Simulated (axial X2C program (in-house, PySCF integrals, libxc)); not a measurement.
**All-electron X2C curves of TeGe**

Aim: find the lowest determinant of TeGe, scan the bond at several levels and fit the constants, once spin-free and once with spin–orbit coupling.

Computed with an in-house X2C program for linear molecules on PySCF integrals. Level: all-electron X2C, Te dyall-cv3z, Ge dyall-cv3z.

All values are calculated.

**Experimental background.**

From Huber and Herzberg, Constants of Diatomic Molecules, 1979, for the gas: bond length Re 2.34016 Å; harmonic wavenumber ωe 323.9 cm⁻¹.

The runs below are set against these values where they give the same quantity.

## Step 1: The job

Input file task.json:

```json
{
 "zs": [
  52,
  32
 ],
 "q": 0,
 "bas": [
  "dyall-cv3z",
  "dyall-cv3z"
 ],
 "levels": [
  "PBE0",
  "HF",
  "M06"
 ],
 "cc": true,
 "r0": 2.39,
 "thr": -1.0,
 "nmax": 110,
 "npts": 10,
 "nst": 2,
 "ntry": 8
}
```

Keys: zs atomic numbers; q charge; bas basis sets; levels methods (HF also brings MP2); cc coupled cluster on or off; r0 starting distance in Å; thr threshold in hartree for freezing inner shells (an s shell follows its p shell); nmax most natural virtual spinors; npts points asked for on the curve; nst determinants followed; ntry starts of the search.

Run with:

```console
python so2c.py task.json out
```

Spin-free means the one-electron spin-free X2C Hamiltonian; two-component (2c) means X2C with spin–orbit coupling and atomic mean-field two-electron Coulomb and Gaunt terms. Basis: Te dyall-cv3z contracted to [11s12p8d4f1g], Ge dyall-cv3z contracted to [9s9p7d4f1g]; Gaussian nuclei, density fitting. Masses: Te 129.906 u, Ge 73.921 u.

Notation: σ, π±, δ± give the projection m of an orbital's angular momentum (0, ±1, ±2), α and β its spin, Λ and M_S the sums; ω is the projection of a spinor's total angular momentum and Ω the sum. Logs are in hartree.

The results follow Hamiltonian by Hamiltonian and level by level.

## Step 2: State search with PBE0

Determinants are compared with PBE0 at 2.390 Å.

Spin-free determinants:

```tsv
ΔE (eV)	state	open shells
0.00	M_S = 0, Λ = 0	closed shell
2.33	M_S = 1, Λ = 0	beyond closed shells: π+α, π+β, 2 × π-α
2.33	M_S = 1, Λ = 2	beyond closed shells: 2 × π+α, π+β, π-α
2.53	M_S = 0, Λ = 2	beyond closed shells: π+α, 2 × π+β, π-α
2.58	M_S = 1, Λ = 1	beyond closed shells: σα, π+α
2.84	M_S = 0, Λ = 1	beyond closed shells: σα, π+β
4.53	M_S = 2, Λ = 1	beyond closed shells: σα, 2 × π+α, π+β, 2 × π-α
```

Two-component determinants:

```json
{"ΔE (eV)": "0.00", "state": "Ω = 0", "open shells": "closed shell"}
{"ΔE (eV)": "2.04", "state": "Ω = 1", "open shells": "excess of +ω over −ω: ω = -1/2, ω = 3/2"}
{"ΔE (eV)": "2.23", "state": "Ω = 3", "open shells": "excess of +ω over −ω: 2 × ω = 3/2"}
{"ΔE (eV)": "2.25", "state": "Ω = 2", "open shells": "excess of +ω over −ω: ω = 1/2, ω = 3/2"}
{"ΔE (eV)": "2.37", "state": "Ω = 1", "open shells": "excess of +ω over −ω: 2 × ω = 1/2"}
{"ΔE (eV)": "2.56", "state": "Ω = 1", "open shells": "excess of +ω over −ω: ω = -1/2, ω = 3/2"}
{"ΔE (eV)": "2.60", "state": "Ω = 2", "open shells": "excess of +ω over −ω: ω = 1/2, ω = 3/2"}
```

## Step 3: PBE0, spin-free

State followed: M_S = 0, Λ = 0 (closed shell). The scan is laid around 2.345 Å, a first estimate of the minimum, and this SCF restarts from the orbitals of the search.

The SCF at the reference distance of 2.345 Å:

```text
spin-free X2C-1e  PBE0
basis functions 232  fitting functions 1245  grid points 5800
iter        total energy     max residual
   1      -8890.747561143     2.15e+00
   2      -8892.122947364     1.94e-02
   3      -8892.119679647     2.83e-02
   4      -8892.129113097     5.25e-03
   5      -8892.129596351     2.94e-03
   6      -8892.129959719     6.39e-04
   7      -8892.129975936     1.38e-04
   8      -8892.129976575     3.26e-05
   9      -8892.129976610     7.35e-06
  10      -8892.129976612     1.14e-06
converged
one-electron -12995.39173993  Coulomb 3985.07673548  exact exchange -63.32197486  xc functional -193.99443823  nuclear repulsion 375.50144093
```

Along the bond, energies from the lowest point:

| R (Å) | E (eV) | μ (D) | HOMO (eV) | LUMO (eV) | iterations |
| --- | --- | --- | --- | --- | --- |
| 2.040 | 1.2500 | 0.15 | -7.07 | -2.02 | 11 |
| 2.134 | 0.5113 | 0.54 | -7.19 | -2.21 | 11 |
| 2.204 | 0.1974 | 0.83 | -7.25 | -2.34 | 11 |
| 2.275 | 0.0385 | 1.13 | -7.19 | -2.48 | 11 |
| 2.345 | 0.0000 | 1.42 | -7.04 | -2.62 | 10 |
| 2.427 | 0.0698 | 1.75 | -6.88 | -2.77 | 11 |
| 2.509 | 0.2307 | 2.08 | -6.74 | -2.91 | 10 |
| 2.615 | 0.5291 | 2.47 | -6.57 | -3.09 | 11 |
| 2.744 | 0.9800 | 2.92 | -6.40 | -3.29 | 10 |
| 2.931 | 1.7097 | 3.51 | -6.19 | -3.55 | 13 |

Dipoles are positive if Ge is the positive end.

Outer orbitals at the reference distance:

```json
{"symmetry": "δ-α", "occupied": "yes", "ε (eV)": "-33.48", "atomic character": "100% Ge d"}
{"symmetry": "δ+α", "occupied": "yes", "ε (eV)": "-33.48", "atomic character": "100% Ge d"}
{"symmetry": "π+α", "occupied": "yes", "ε (eV)": "-33.33", "atomic character": "100% Ge d"}
{"symmetry": "π-α", "occupied": "yes", "ε (eV)": "-33.33", "atomic character": "100% Ge d"}
{"symmetry": "σα", "occupied": "yes", "ε (eV)": "-33.33", "atomic character": "100% Ge d"}
{"symmetry": "σα", "occupied": "yes", "ε (eV)": "-17.49", "atomic character": "61% Te s, 22% Ge s, 9% Ge p"}
{"symmetry": "σα", "occupied": "yes", "ε (eV)": "-12.75", "atomic character": "52% Ge s, 20% Te p, 19% Te s"}
{"symmetry": "σα", "occupied": "yes", "ε (eV)": "-7.32", "atomic character": "44% Te p, 41% Ge p, 10% Ge s"}
{"symmetry": "π-α", "occupied": "yes", "ε (eV)": "-7.04", "atomic character": "70% Te p, 25% Ge p, 4% Ge d"}
{"symmetry": "π+α", "occupied": "yes", "ε (eV)": "-7.04", "atomic character": "70% Te p, 25% Ge p, 4% Ge d"}
{"symmetry": "π-α", "occupied": "no", "ε (eV)": "-2.62", "atomic character": "67% Ge p, 22% Te p, 6% Te d"}
{"symmetry": "π+α", "occupied": "no", "ε (eV)": "-2.62", "atomic character": "67% Ge p, 22% Te p, 6% Te d"}
{"symmetry": "σα", "occupied": "no", "ε (eV)": "0.22", "atomic character": "39% Ge p, 22% Te p, 14% Ge d"}
{"symmetry": "σα", "occupied": "no", "ε (eV)": "2.01", "atomic character": "44% Ge s, 21% Te s, 13% Te d"}
```

PBE0 fields in the half plane through the axis: z from -2.4 to 4.5 Å across, distance from the axis 0.15 to 2.25 Å upwards; Te lies at z = 0 and Ge at z = 2.345 Å; the ELF is damped to zero where the density is low.

log10 density (e/bohr³). Ten even steps from '0' (-4.24 ) to '9' (1.83 ):
```
000112222222222211111000
001122233333222222221110
011223333333333333322211
112233444444433333333221
122334455544444444443321
123344556555445555443322
123445677765555676544332
223445689865556897554332
```

ELF. Ten even steps from '0' (0.00 ) to '9' (0.95 ):
```
000012334443321000000000
000134566665432122332100
001356777776543335666420
013577877777654456888752
024688755567754335799985
136787422236752112589997
146885368624731563279998
246873558543623727269998
```

Re = 2.336 Å, ωe = 333 cm⁻¹, ωexe = 0.529 cm⁻¹, Be = 0.06556 cm⁻¹, De = 4.34 eV, μ = 1.38 D.

## Step 4: HF, spin-free

The SCF at the reference distance of 2.345 Å:

```text
spin-free X2C-1e  HF
basis functions 232  fitting functions 1245  grid points 5800
iter        total energy     max residual
   1      -8888.101462974     2.57e-01
   2      -8888.138988191     7.56e-03
   3      -8888.140233662     4.67e-03
   4      -8888.140484406     1.16e-03
   5      -8888.140550647     4.52e-04
   6      -8888.140565883     2.32e-04
   7      -8888.140571091     7.43e-05
   8      -8888.140572162     3.49e-05
   9      -8888.140572241     1.90e-05
  10      -8888.140572250     2.77e-06
  11      -8888.140572250     8.65e-07
converged
one-electron -12994.27603925  Coulomb 3984.07887635  exact exchange -253.44485028  xc functional 0.00000000  nuclear repulsion 375.50144093
```

Re = 2.323 Å, ωe = 351 cm⁻¹, ωexe = 0.505 cm⁻¹, Be = 0.06629 cm⁻¹, De = 2.07 eV, μ = 2.00 D.

## Step 5: M06, spin-free

The SCF at the reference distance of 2.345 Å:

```text
spin-free X2C-1e  M06
basis functions 232  fitting functions 1245  grid points 5800
iter        total energy     max residual
   1      -8892.864816280     1.72e-01
   2      -8892.868954799     7.11e-03
   3      -8892.851784313     1.90e-02
   4      -8892.871855399     2.07e-03
   5      -8892.871862141     6.49e-04
   6      -8892.871889137     2.31e-04
   7      -8892.871891043     3.37e-05
   8      -8892.871891131     8.88e-06
   9      -8892.871891132     2.51e-06
converged
one-electron -12995.07691295  Coulomb 3984.77895641  exact exchange -68.39390207  xc functional -189.68147345  nuclear repulsion 375.50144093
```

Re = 2.355 Å, ωe = 325 cm⁻¹, ωexe = 0.545 cm⁻¹, Be = 0.06454 cm⁻¹, De = 4.54 eV, μ = 1.27 D.

## Step 6: Correlated methods, spin-free

Correlated methods: 10 electrons correlated (frozen shells, counted by type: Te 4 s, 3 p, 2 d; Ge 3 s, 2 p, 1 d), 284 virtual spinors in MP2, 110 natural virtuals in coupled cluster.

Output of the correlated part at 2.345 Å:

```text
correlated 10  virtual 284  natural virtual 110  E(MP2) -0.220439947  MP2 remainder -0.004149891
iter   CCSD correlation   residual
   1     -0.222590011   1.63e-01
   2     -0.230353179   7.65e-02
   3     -0.233523793   3.28e-02
   4     -0.233650731   1.11e-02
   5     -0.233730838   4.55e-03
   6     -0.233728552   1.35e-03
   7     -0.233731695   3.39e-04
   8     -0.233734502   1.07e-04
   9     -0.233733405   3.14e-05
  10     -0.233733647   8.83e-06
  11     -0.233733458   2.85e-06
  12     -0.233733454   9.29e-07
(T) -0.016016475  T1 0.0424  D1 0.0627  max T2 0.080
```

T1 in the output is the amplitude norm over the root of the electron number; divide by √2 for the Lee–Taylor value.

MP2: Re = 2.360 Å, ωe = 327 cm⁻¹, Be = 0.06425 cm⁻¹, De = 4.28 eV.

CCSD: Re = 2.351 Å, ωe = 333 cm⁻¹, ωexe = 0.52 cm⁻¹, Be = 0.06475 cm⁻¹, De = 3.89 eV. T1 at Re = 0.030 (Lee–Taylor, the printed value over √2).

CCSD(T): Re = 2.369 Å, ωe = 317 cm⁻¹, ωexe = 0.595 cm⁻¹, Be = 0.06373 cm⁻¹, De = 4.19 eV. T1 at Re = 0.031 (Lee–Taylor, the printed value over √2).

## Step 7: A higher determinant, spin-free

State: M_S = 1, Λ = 0 (beyond closed shells: π+α, π+β, 2 × π-α).

Output at the reference distance:

```text
spin-free X2C-1e  PBE0
basis functions 232  fitting functions 1245  grid points 5800
iter        total energy     max residual
   1      -8890.633899334     2.14e+00
   2      -8892.031383922     1.91e-02
   3      -8892.029894966     2.50e-02
   4      -8892.038135049     2.10e-03
   5      -8892.038240484     1.28e-03
   6      -8892.038262136     2.27e-04
   7      -8892.038263478     6.21e-05
   8      -8892.038263645     2.80e-05
   9      -8892.038263650     4.39e-06
  10      -8892.038263651     1.17e-06
converged
one-electron -12994.58411447  Coulomb 3984.38669233  exact exchange -63.33548615  xc functional -194.00679629  nuclear repulsion 375.50144093
```

| R (Å) | E above the lowest PBE0 point (eV) |
| --- | --- |
| 2.040 | 5.021 |
| 2.134 | 3.864 |
| 2.204 | 3.252 |
| 2.275 | 2.807 |
| 2.345 | 2.496 |
| 2.427 | 2.263 |
| 2.509 | 2.140 |
| 2.615 | 2.098 |
| 2.744 | 2.171 |

No constants are quoted: too few points lie around the minimum for a second fit to confirm the first.

## Step 8: The spin-free curves together

Energy (eV) of the followed determinant, spin-free, from each level's lowest point:

| R (Å) | PBE0 | HF | MP2 | CCSD | CCSD(T) | M06 |
| --- | --- | --- | --- | --- | --- | --- |
| 2.040 | 1.250 | 1.238 | 1.444 | n/a | n/a | 1.389 |
| 2.134 | 0.511 | 0.484 | 0.632 | 0.599 | 0.660 | 0.598 |
| 2.204 | 0.197 | 0.171 | 0.271 | 0.249 | 0.292 | 0.252 |
| 2.275 | 0.039 | 0.022 | 0.073 | 0.061 | 0.083 | 0.064 |
| 2.345 | 0.000 | 0.000 | 0.000 | 0.000 | 0.000 | 0.000 |
| 2.427 | 0.070 | 0.097 | 0.036 | 0.050 | 0.022 | 0.043 |
| 2.509 | 0.231 | 0.291 | 0.170 | 0.198 | 0.137 | 0.179 |
| 2.615 | 0.529 | 0.638 | 0.444 | 0.486 | 0.379 | 0.449 |
| 2.744 | 0.980 | 1.154 | 0.887 | n/a | n/a | 0.867 |
| 2.931 | 1.710 | 1.975 | 1.683 | n/a | n/a | 1.551 |

(Part 1 of 2 ends here.)

Run times: 13 timed runs behind this (inputs of 2 atoms) took 2.8 to 42 s of wall time each (median 8.6 s), on one thread of Arm Neoverse V2. The hosts were shared with other jobs.
